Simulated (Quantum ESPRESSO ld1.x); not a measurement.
# Nd in [Xe] 4f4 6s2: an all-electron calculation

Aim: the levels, the sizes of the orbitals and the parts of the energy of neutral neodymium.

Method: scalar-relativistic Kohn-Sham, B86b exchange with PBE correlation, spin-unpolarised, spherical densities, point nucleus. Code: Quantum ESPRESSO ld1.x 7.5.

## Step 1: The atom as given

| Property | Result |
| --- | --- |
| element | neodymium (Z = 60) |
| charge | 0 |
| electrons | 60 |
| configuration | [Xe] 4f4 6s2 |

The outer shells:

Nd
```
[Xe] core
4f [↑ ][↑ ][↑ ][↑ ][  ][  ][  ]
6s [↑↓]
```

## Step 2: The calculation

Contents of ld1.in:

```fortran
 &input
    zed=60.0,
    iswitch=1,
    rel=1,
    dft='B86BPBE',
    config='[Xe] 4f4 6s2',
    verbosity='high',
    prefix='ld1',
    max_out_wfc=37,
    file_charge='ld1.rho',
 /
```

Started as:

```sh
$ OMP_NUM_THREADS=1 ld1.x < ld1.in > ld1.out
```

**Question.** What will this run give?

**Answer**, as computed:

```
                        quantity                value
                    total energy    -9624.896 hartree
exchange-correlation share of it               2.32 %
                            −T/E               1.0644
          highest occupied level        4f, -1.761 eV
    most extended occupied level  6s, <r> = 4.43 bohr
 radius at density 0.001 e/bohr³            5.36 bohr
    maxima of the radial density                    4
         ionisation energy, NIST      5.525 (exp.) eV
```

The radial density shows 4 maxima for 6 occupied principal shells; where shells overlap, one shows as a shoulder or not at all. −T/E is 1.064: with relativity the kinetic term as defined here no longer equals −E. The top level binds by 1.761 eV, 32 % of the NIST ionisation energy of 5.525 eV; the potential of a semilocal functional falls off too fast, so its top eigenvalue is too shallow. Spin polarisation and multiplet splitting are left out. Spin-orbit splitting is averaged out at the scalar-relativistic level.

**Sources of the measured values.**

NIST reports: ionisation energy of Nd 5.525 ± 0.0006 eV.

Timing: the run behind this needed 0.9 s on one thread of Intel Xeon at 2.6 GHz. The host was shared with other jobs.
